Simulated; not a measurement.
# GeSbTe3: H on a Te site

What does H on a Te site do to the electrons of GeSbTe3 (R3m host)? The defect is relaxed in a supercell and its densities are compared with the perfect crystal's.

Computed with an electronic-structure code (DFT PBE, scalar-relativistic, plane waves, PAW, unless a step's input says otherwise).

## Step 1: Starting point

The structure is trigonal, space group R3m (No. 160). Conventional cell: a = 4.207 Å, b = 4.207 Å, c = 29.614 Å, α = 90.00°, β = 90.00°, γ = 120.00°. Ge (site symmetry 3m) has 6 Te at 2.86 to 3.14 Å in its first shell of neighbours. Sb (site symmetry 3m) is surrounded by 6 Te at 3.04 to 3.12 Å. Te (site symmetry 3m) has 3 Sb at 3.12 Å and 3 Ge at 3.14 Å in its first shell of neighbours. Te (site symmetry 3m) is surrounded by 3 Sb at 3.04 Å. Around Te (site symmetry 3m) lie 3 Ge at 2.86 Å.

As a file:

```cif
data_structure
_symmetry_space_group_name_H-M 'R3m:H'
_symmetry_Int_Tables_number 160
_cell_length_a 4.2070
_cell_length_b 4.2070
_cell_length_c 29.6144
_cell_angle_alpha 90.000
_cell_angle_beta 90.000
_cell_angle_gamma 120.000
_cell_volume 453.91
loop_
_atom_site_label
_atom_site_type_symbol
_atom_site_symmetry_multiplicity
_atom_site_Wyckoff_symbol
_atom_site_fract_x
_atom_site_fract_y
_atom_site_fract_z
_atom_site_occupancy
Ge1 Ge 3 a 0.33333 0.66667 0.26449 1
Sb1 Sb 3 a 0.33333 0.66667 0.06437 1
Te1 Te 3 a 0.66667 0.33333 0.33169 1
Te2 Te 3 a 0.66667 0.33333 0.12591 1
Te3 Te 3 a 0.00000 0.00000 0.21354 1
```

The runs take a perfect supercell of 60 atoms; the defect goes to fractional position (0.416, 0.166, 0.497).

## Step 2: The perfect supercell

input.yaml reads:

```yaml
crystal:
  lattice:
    - [-4.20696, -7.28667, 0.0]
    - [10.5174, -3.643334, 1.0e-06]
    - [0.0, 2.42889, 19.742925]
  atoms:
    - { symbol: Ge, position: [0.249093, 0.099637, 0.896735] }
    - { symbol: Ge, position: [0.749093, 0.099637, 0.896735] }
    - { symbol: Ge, position: [0.582426, 0.43297, 0.896734] }
    - { symbol: Ge, position: [0.66576, 0.266304, 0.396736] }
    - { symbol: Ge, position: [0.082426, 0.43297, 0.896734] }
    - { symbol: Ge, position: [0.16576, 0.266304, 0.396736] }
    - { symbol: Ge, position: [0.91576, 0.766304, 0.896736] }
    - { symbol: Ge, position: [0.999093, 0.599637, 0.396735] }
    - { symbol: Ge, position: [0.41576, 0.766304, 0.896736] }
    - { symbol: Ge, position: [0.499093, 0.599637, 0.396735] }
    - { symbol: Ge, position: [0.332426, 0.93297, 0.396734] }
    - { symbol: Ge, position: [0.832426, 0.93297, 0.396734] }
    - { symbol: Sb, position: [0.165708, 0.066283, 0.596549] }
    - { symbol: Sb, position: [0.665708, 0.066283, 0.596549] }
    - { symbol: Sb, position: [0.499042, 0.399617, 0.596551] }
    - { symbol: Sb, position: [0.582375, 0.23295, 0.09655] }
    - { symbol: Sb, position: [0.999042, 0.399617, 0.596551] }
    - { symbol: Sb, position: [0.082375, 0.23295, 0.09655] }
    - { symbol: Sb, position: [0.832375, 0.73295, 0.59655] }
    - { symbol: Sb, position: [0.915708, 0.566283, 0.096549] }
    - { symbol: Sb, position: [0.332375, 0.73295, 0.59655] }
    - { symbol: Sb, position: [0.415708, 0.566283, 0.096549] }
    - { symbol: Sb, position: [0.249042, 0.899617, 0.096551] }
    - { symbol: Sb, position: [0.749042, 0.899617, 0.096551] }
    - { symbol: Te, position: [0.415983, 0.166393, 0.497539] }
    - { symbol: Te, position: [0.915983, 0.166393, 0.497539] }
    - { symbol: Te, position: [0.749317, 0.499727, 0.497541] }
    - { symbol: Te, position: [0.83265, 0.33306, 0.99754] }
    - { symbol: Te, position: [0.249317, 0.499727, 0.497541] }
    - { symbol: Te, position: [0.33265, 0.33306, 0.99754] }
    - { symbol: Te, position: [0.08265, 0.83306, 0.49754] }
    - { symbol: Te, position: [0.165983, 0.666393, 0.997539] }
    - { symbol: Te, position: [0.58265, 0.83306, 0.49754] }
    - { symbol: Te, position: [0.665983, 0.666393, 0.997539] }
    - { symbol: Te, position: [0.499317, 0.999727, 0.997541] }
    - { symbol: Te, position: [0.999317, 0.999727, 0.997541] }
    - { symbol: Te, position: [0.33024, 0.132096, 0.188864] }
    - { symbol: Te, position: [0.83024, 0.132096, 0.188864] }
    - { symbol: Te, position: [0.663573, 0.465429, 0.188863] }
    - { symbol: Te, position: [0.746906, 0.298762, 0.688862] }
    - { symbol: Te, position: [0.163573, 0.465429, 0.188862] }
    - { symbol: Te, position: [0.246906, 0.298762, 0.688862] }
    - { symbol: Te, position: [0.996906, 0.798762, 0.188862] }
    - { symbol: Te, position: [0.08024, 0.632096, 0.688864] }
    - { symbol: Te, position: [0.496906, 0.798762, 0.188862] }
    - { symbol: Te, position: [0.58024, 0.632096, 0.688864] }
    - { symbol: Te, position: [0.413573, 0.965429, 0.688863] }
    - { symbol: Te, position: [0.913573, 0.965429, 0.688863] }
    - { symbol: Te, position: [0.088976, 0.03559, 0.320314] }
    - { symbol: Te, position: [0.588977, 0.035591, 0.320317] }
    - { symbol: Te, position: [0.42231, 0.368924, 0.320316] }
    - { symbol: Te, position: [0.505643, 0.202257, 0.820315] }
    - { symbol: Te, position: [0.92231, 0.368924, 0.320316] }
    - { symbol: Te, position: [0.005643, 0.202257, 0.820315] }
    - { symbol: Te, position: [0.755643, 0.702257, 0.320315] }
    - { symbol: Te, position: [0.838976, 0.53559, 0.820314] }
    - { symbol: Te, position: [0.255643, 0.702257, 0.320315] }
    - { symbol: Te, position: [0.338976, 0.53559, 0.820314] }
    - { symbol: Te, position: [0.17231, 0.868924, 0.820316] }
    - { symbol: Te, position: [0.67231, 0.868924, 0.820316] }
basis:
  ecutwfc: 420
  fft_grid_basis: typed
kpoints:
  mp_grid: { grid: [2, 1, 1] }
hamiltonian:
  xc: pbe
  pseudopotentials: { kind: paw }
scf:
  occupations: { method: gaussian, width: 0.05 }
output:
  forces: true
  stress: false
  eigenvalues: true
  bader: false
  write_density: true
  volumetric_format: npy
```

Command:

```console
dft run input.yaml --threads 8 --pin off --max-ram 16384MiB --backend cpu --events-out ev --progress --plain --runs-dir out
```

Standard output, shortened:

```text
Warning: the atoms were moved onto the symmetric positions of the space group found under crystal.symmetry.tolerance 1.0e-5 (fractional; no operation is sought that the atoms, as they stand in a round, miss by more than twice it, and no atom is moved by as much as it), and the run uses [...]
Warning: RAYON_NUM_THREADS=8 ignored (pool sized by the plan → 8); use --threads N
[...]
Pseudopotentials: kind: paw
Pseudopotential: Ge, paw, valence charge 14, recommended cutoff 420 eV (normal), Ge.paw
Pseudopotential: Sb, paw, valence charge 15, recommended cutoff 420 eV (normal), Sb.paw
Pseudopotential: Te, paw, valence charge 16, recommended cutoff 420 eV (normal), Te.paw
Functional definition: PBE
[...]
Crystal: 60 atoms, lattice volume = 1815.642 Å³
[...]
SCF iter  10: F=-380635.525115 eV  HF=-380635.525115 eV  |F-HF|=1.49e-8  |Δ(HF+E_count)|=   4.15e-8  Δρ=7.87e-7  dr2=3.81e-8  ethr=1.08e-11  ⟨swp⟩=12.5  Hψ=6137  notcnv=0
[...]
SCF converged after 10 iterations
Free energy (F): -380635.525115 eV
[...]
E sigma→0 (E₀):  -380635.496573 eV
Entropy (-TS):   -0.057085 eV (-0.951 meV/atom)
Fermi energy:    8.924769 eV
[...]
--- Forces (eV/Å), atoms counted from 1 ---
  atom   1  Ge    -0.05372248     0.07597271    -0.03849319
  atom   2  Ge    -0.05372248     0.07597271    -0.03849319
  atom   3  Ge    -0.05372248     0.07597271    -0.03849319
  atom   4  Ge    -0.05372248     0.07597271    -0.03849319
  atom   5  Ge    -0.05372248     0.07597271    -0.03849319
  atom   6  Ge    -0.05372248     0.07597271    -0.03849319
  atom   7  Ge    -0.05372248     0.07597271    -0.03849319
  atom   8  Ge    -0.05372248     0.07597271    -0.03849319
[...]
--- Band table (eV) ---
[...]
```

Run time: 12 s. Hardware: 8 threads of Intel Xeon 6975P-C (Granite Rapids), shared host; peak memory 8.3 GiB.

## Step 3: Relaxing the defect cell

Atoms within 3.2 Å of the site are nudged at random by about 0.03 Å, and the nearest get small starting moments, so that symmetry and spin can break.

input.yaml: that of step 2 with these lines changed.

```diff
@@ -9,5 +9,5 @@
     - { symbol: Ge, position: [0.582426, 0.43297, 0.896734] }
-    - { symbol: Ge, position: [0.66576, 0.266304, 0.396736] }
+    - { symbol: Ge, position: [0.6552557425, 0.2609244575, 0.3942166494], spin: 0.5 }
     - { symbol: Ge, position: [0.082426, 0.43297, 0.896734] }
-    - { symbol: Ge, position: [0.16576, 0.266304, 0.396736] }
+    - { symbol: Ge, position: [0.1675615557, 0.2628071596, 0.4004741861], spin: 0.5 }
     - { symbol: Ge, position: [0.91576, 0.766304, 0.896736] }
@@ -16,7 +16,7 @@
     - { symbol: Ge, position: [0.499093, 0.599637, 0.396735] }
-    - { symbol: Ge, position: [0.332426, 0.93297, 0.396734] }
+    - { symbol: Ge, position: [0.3321336489, 0.9359983477, 0.3969463767], spin: 0.5 }
     - { symbol: Ge, position: [0.832426, 0.93297, 0.396734] }
-    - { symbol: Sb, position: [0.165708, 0.066283, 0.596549] }
-    - { symbol: Sb, position: [0.665708, 0.066283, 0.596549] }
-    - { symbol: Sb, position: [0.499042, 0.399617, 0.596551] }
+    - { symbol: Sb, position: [0.1695411582, 0.0671809633, 0.5974617682], spin: 0.5 }
+    - { symbol: Sb, position: [0.6642514533, 0.0635136019, 0.5955353865], spin: 0.5 }
+    - { symbol: Sb, position: [0.4939164291, 0.4002286234, 0.596712949], spin: 0.5 }
     - { symbol: Sb, position: [0.582375, 0.23295, 0.09655] }
@@ -30,3 +30,3 @@
     - { symbol: Sb, position: [0.749042, 0.899617, 0.096551] }
-    - { symbol: Te, position: [0.415983, 0.166393, 0.497539] }
+    - { symbol: H, position: [0.4161738451, 0.1687640028, 0.4986001264], spin: 0.5 }
     - { symbol: Te, position: [0.915983, 0.166393, 0.497539] }
@@ -66,2 +66,4 @@
     - { symbol: Te, position: [0.67231, 0.868924, 0.820316] }
+magnetization:
+  spin_polarized: true
 basis:
@@ -79,5 +81,10 @@
   stress: false
-  eigenvalues: true
+  eigenvalues: false
   bader: false
-  write_density: true
+  write_density: false
   volumetric_format: npy
+  populations: true
+relax:
+  adjacent_minimum: "off"
+  max_steps: 30
+  f_tol: 0.05
```

Command:

```console
dft run input.yaml --threads 8 --pin off --max-ram 16384MiB --backend cpu --events-out ev --progress --plain --runs-dir out
```

Standard output:

```text
settings of this run that can trade accuracy for cost: output.eigenvalues: false. Do not mix this run's numbers with those of runs without the same settings; the input reference describes each key
Warning: RAYON_NUM_THREADS=8 ignored (pool sized by the plan → 8); use --threads N
Engine: dft, x86_64-unknown-linux-gnu
[... 3 set-up lines as earlier in the session ...]
Pseudopotential: H, paw, valence charge 1, recommended cutoff 420 eV (normal), H.paw
[... 2 set-up lines as earlier in the session ...]
  parameter kappa = 0.804
  parameter beta = 0.06672455060314922
  exchange = pbe_x(kappa = kappa, mu = beta*pi^2/3)
  correlation = pbe_c(beta = beta)
Crystal: 60 atoms, lattice volume = 1815.642 Å³
Basis set: ecut = 420 eV, 35507 PW (Γ), exchange–correlation on 120×150×270 points (8 copies of the dense FFT grid, shifted against one another)
Bands: 548, of which v1, the nominal top of the filled ones, is band 455 counted from 1 (454 counted from 0)
Symmetry: 1 space group operations
Space group: P1 (ITA 1), of the structure as read, at distance tolerance 1.2e-4 Å
Magnetic group: BNS 1.1 (UNI 1), of the structure as read, at distance tolerance 1.2e-4 Å
k-points: 2
Non-local potential: Ge, projectors of the file, l = 0: 2, l = 1: 2, l = 2: 3, l = 3: 1
Non-local potential: Sb, projectors of the file, l = 0: 2, l = 1: 2, l = 2: 2, l = 3: 2
Non-local potential: H, projectors of the file, l = 0: 2, l = 1: 1
Non-local potential: Te, projectors of the file, l = 0: 2, l = 1: 2, l = 2: 2, l = 3: 2
PAW form: soft (Blöchl's): semilocal exchange-correlation on the pseudo side does not see the compensation charge
PAW one-centre angular grid: Ge, 590 points (default); XC on 64 Gauss nodes
PAW one-centre angular grid: Sb, 590 points (default); XC on 64 Gauss nodes
PAW one-centre angular grid: H, 110 points (default); XC on 64 Gauss nodes
PAW one-centre angular grid: Te, 590 points (default); XC on 64 Gauss nodes
Starting moments: Σ|m| = 3.5 μB on 7 of 60 sites
Initial wavefunctions: pseudopotential atomic-orbital guess
Functional: x = pbe(κ = 0.804, μ = 0.2195149727645171), c = pbe(β = 0.06672455060314922)
iter 1 solved again at ethr=9.82e-4 eV; its pass at ethr=3.10e-3 eV (dr2=8.92e0 eV) is discarded
SCF iter   1: F=—  HF=-373670.192282 eV  |F-HF|=—  |Δ(HF+E_count)|=         —  Δρ=1.38e-2 (↑1.38e-2 ↓1.33e-2)  dr2=8.95e0  dr2_m=2.06e0  M=0.284 μB ∫|m|=0.693 μB  β_m=0.30  ethr=9.82e-4  ⟨swp⟩=3.5  Hψ=10786  notcnv=0
preconditioner: auto → Kerker (q_TF=auto, 2.431 Å⁻¹)  [metal: Δε(μ)=0.019 eV  Ē_g=8.255 eV  σ=0.050 eV  W_gap=0.20  n_scr=438 (ndim 8)  ℏωp=15.6 eV  f_vac=0.005  D(μ)=34.32/eV (n_scr^D=196)]
spin=Collinear: Kerker preconditioning applied to the charge; magnetization (m = ρ↑ − ρ↓) channel mixes plain (no charge-response kernel on spin).
SCF iter   2: F=—  HF=-373669.869560 eV  |F-HF|=—  |Δ(HF+E_count)|=   3.23e-1  Δρ=1.00e-2 (↑1.00e-2 ↓9.77e-3)  dr2=5.62e0  dr2_m=1.03e0  M=0.221 μB ∫|m|=0.569 μB  β_m=0.30  ethr=9.82e-4  ⟨swp⟩=1.0  Hψ=2192  notcnv=0
SCF iter   3: F=—  HF=-373669.373562 eV  |F-HF|=—  |Δ(HF+E_count)|=   4.96e-1  Δρ=5.98e-3 (↑5.98e-3 ↓5.82e-3)  dr2=4.35e-1  dr2_m=5.15e-1  M=0.212 μB ∫|m|=0.525 μB  β_m=0.30  ethr=6.18e-4  ⟨swp⟩=4.2  Hψ=3429  notcnv=0
SCF iter   4: F=—  HF=-373669.374545 eV  |F-HF|=—  |Δ(HF+E_count)|=   9.83e-4  Δρ=4.16e-3 (↑4.16e-3 ↓4.03e-3)  dr2=2.25e-1  dr2_m=2.59e-1  M=0.156 μB ∫|m|=0.440 μB  β_m=0.30  ethr=4.78e-5  ⟨swp⟩=1.5  Hψ=2556  notcnv=0  defer=2
SCF iter   5: F=—  HF=-373669.404003 eV  |F-HF|=—  |Δ(HF+E_count)|=   2.95e-2  Δρ=2.84e-3 (↑2.83e-3 ↓2.84e-3)  dr2=5.32e-2  dr2_m=1.31e-1  M=0.117 μB ∫|m|=0.363 μB  β_m=0.30  ethr=2.48e-5  ⟨swp⟩=2.0  Hψ=2220  notcnv=0  defer=2
[... 147 lines left out ...]
    - { symbol: Te, position: [1.0035053607959397, 0.9995524344998231, 0.9950071068019182] }
    - { symbol: Te, position: [0.3317829645604491, 0.13122633208354334, 0.18692529628660112] }
    - { symbol: Te, position: [0.8350151149989274, 0.130181242835176, 0.18550399271853393] }
    - { symbol: Te, position: [0.6624219249188658, 0.4625245874406911, 0.18436301383480663] }
    - { symbol: Te, position: [0.7559196439844873, 0.3020976308343236, 0.690199750144094] }
    - { symbol: Te, position: [0.17080626277164315, 0.46224681159365816, 0.1845685298297991] }
    - { symbol: Te, position: [0.24636312985778763, 0.29891754238674506, 0.6869633988873088] }
    - { symbol: Te, position: [0.9970212960363996, 0.7967465882834801, 0.18579152076410504] }
    - { symbol: Te, position: [0.08229640401039243, 0.6360422825202645, 0.6845941313356646] }
    - { symbol: Te, position: [0.5010512896272461, 0.7991670488553648, 0.18682568822386095] }
    - { symbol: Te, position: [0.5816728682165724, 0.6244198518581998, 0.6811953952575657] }
    - { symbol: Te, position: [0.41120966623636923, 0.965260405387825, 0.6875885813771991] }
    - { symbol: Te, position: [0.8961880701808256, 0.9625547479189125, 0.6883333321591496] }
    - { symbol: Te, position: [0.08784225868308336, 0.037926265593048236, 0.32279911470739964] }
    - { symbol: Te, position: [0.5908332884394029, 0.037672819131569064, 0.32163569841788736] }
    - { symbol: Te, position: [0.4241043063146275, 0.3714901303735981, 0.32349279999006525] }
    - { symbol: Te, position: [0.5027753847265579, 0.20240883407879368, 0.8222804610072476] }
    - { symbol: Te, position: [0.9202296632808863, 0.3682746740088535, 0.32204866914608016] }
    - { symbol: Te, position: [0.004601731553074584, 0.2027624757676184, 0.8231345580987709] }
    - { symbol: Te, position: [0.7585544866191563, 0.7035932965044375, 0.3209524640670448] }
    - { symbol: Te, position: [0.8434549523427238, 0.5363816754377038, 0.8214305276691239] }
    - { symbol: Te, position: [0.2580470067941531, 0.704848185925239, 0.3202983661155613] }
    - { symbol: Te, position: [0.3362088402133396, 0.5360142880246943, 0.8193525590102239] }
    - { symbol: Te, position: [0.16897423063171, 0.871359653295672, 0.8232265610245947] }
    - { symbol: Te, position: [0.663953482582183, 0.8656912724570637, 0.8215097605264526] }
--- Löwdin populations: 60 sites ---
  site symbol       q [e]    m [muB]
     0     Ge     14.0934    -0.0000
     1     Ge     14.0988    -0.0000
     2     Ge     14.0996    -0.0000
     3     Ge     14.0920    -0.0000
     4     Ge     14.0992    -0.0000
     5     Ge     14.0843     0.0000
     6     Ge     14.0958     0.0000
     7     Ge     14.0960    -0.0000
     8     Ge     14.0905    -0.0000
     9     Ge     14.1006    -0.0000
    10     Ge     14.0864     0.0000
    11     Ge     14.1041     0.0000
    12     Sb     14.6587     0.0000
    13     Sb     14.7497     0.0000
    14     Sb     14.7437     0.0000
    15     Sb     14.7174    -0.0000
    16     Sb     14.7155     0.0000
    17     Sb     14.7200    -0.0000
    18     Sb     14.7274    -0.0000
    19     Sb     14.7223    -0.0000
    20     Sb     14.7256    -0.0000
    21     Sb     14.7124    -0.0000
    22     Sb     14.7327    -0.0000
    23     Sb     14.7297     0.0000
    24      H      1.1464    -0.0000
    25     Te     16.0514    -0.0000
    26     Te     16.0377     0.0000
    27     Te     16.0516     0.0000
    28     Te     16.0319     0.0000
    29     Te     16.0404    -0.0000
    30     Te     16.0312    -0.0000
    31     Te     16.0174     0.0000
    32     Te     16.0302     0.0000
    33     Te     16.0341    -0.0000
    34     Te     16.0485     0.0000
    35     Te     16.0302     0.0000
    36     Te     16.0730     0.0000
    37     Te     16.0630    -0.0000
    38     Te     16.0705     0.0000
    39     Te     16.0496     0.0000
    40     Te     16.0839     0.0000
    41     Te     16.0441    -0.0000
    42     Te     16.0611    -0.0000
    43     Te     16.0792    -0.0000
    44     Te     16.0577    -0.0000
    45     Te     16.0266    -0.0000
    46     Te     16.0466     0.0000
    47     Te     16.0627    -0.0000
    48     Te     15.8768     0.0000
    49     Te     15.8855    -0.0000
    50     Te     15.9093    -0.0000
    51     Te     15.8985    -0.0000
    52     Te     15.8498    -0.0000
    53     Te     15.8971     0.0000
    54     Te     15.8989     0.0000
    55     Te     15.8891     0.0000
    56     Te     15.8892    -0.0000
    57     Te     15.9036    -0.0000
    58     Te     15.9048    -0.0000
    59     Te     15.8956    -0.0000
  spilling = 0.002461 (of n_electrons = 909.000000)
settings of this run that can trade accuracy for cost: output.eigenvalues: false. Do not mix this run's numbers with those of runs without the same settings; the input reference describes each key
```

Wall time 5.4 min (8 threads of Intel Xeon 6975P-C (Granite Rapids), shared host); peak memory 12 GiB.

| step | energy from step 1 (eV) | largest force component (eV/Å) |
| --- | --- | --- |
| 1 | 0.000 | 0.635 |
| 2 | -0.374 | 0.389 |
| 3 | -0.528 | 0.504 |
| 4 | -0.667 | 0.543 |
| 5 | -0.799 | 0.483 |
| 6 | -0.933 | 0.358 |
| 7 | -1.061 | 0.297 |
| 8 | -1.108 | 0.622 |
| 9 | -1.162 | 0.387 |
| 10 | -1.207 | 0.225 |
| 11 | -1.224 | 0.038 |
| 12 | -1.224 | 0.038 |
| 13 | -1.229 | 0.058 |
| 14 | -1.210 | 0.098 |
| 15 | -1.231 | 0.028 |

(Part 1 of 2 ends here.)
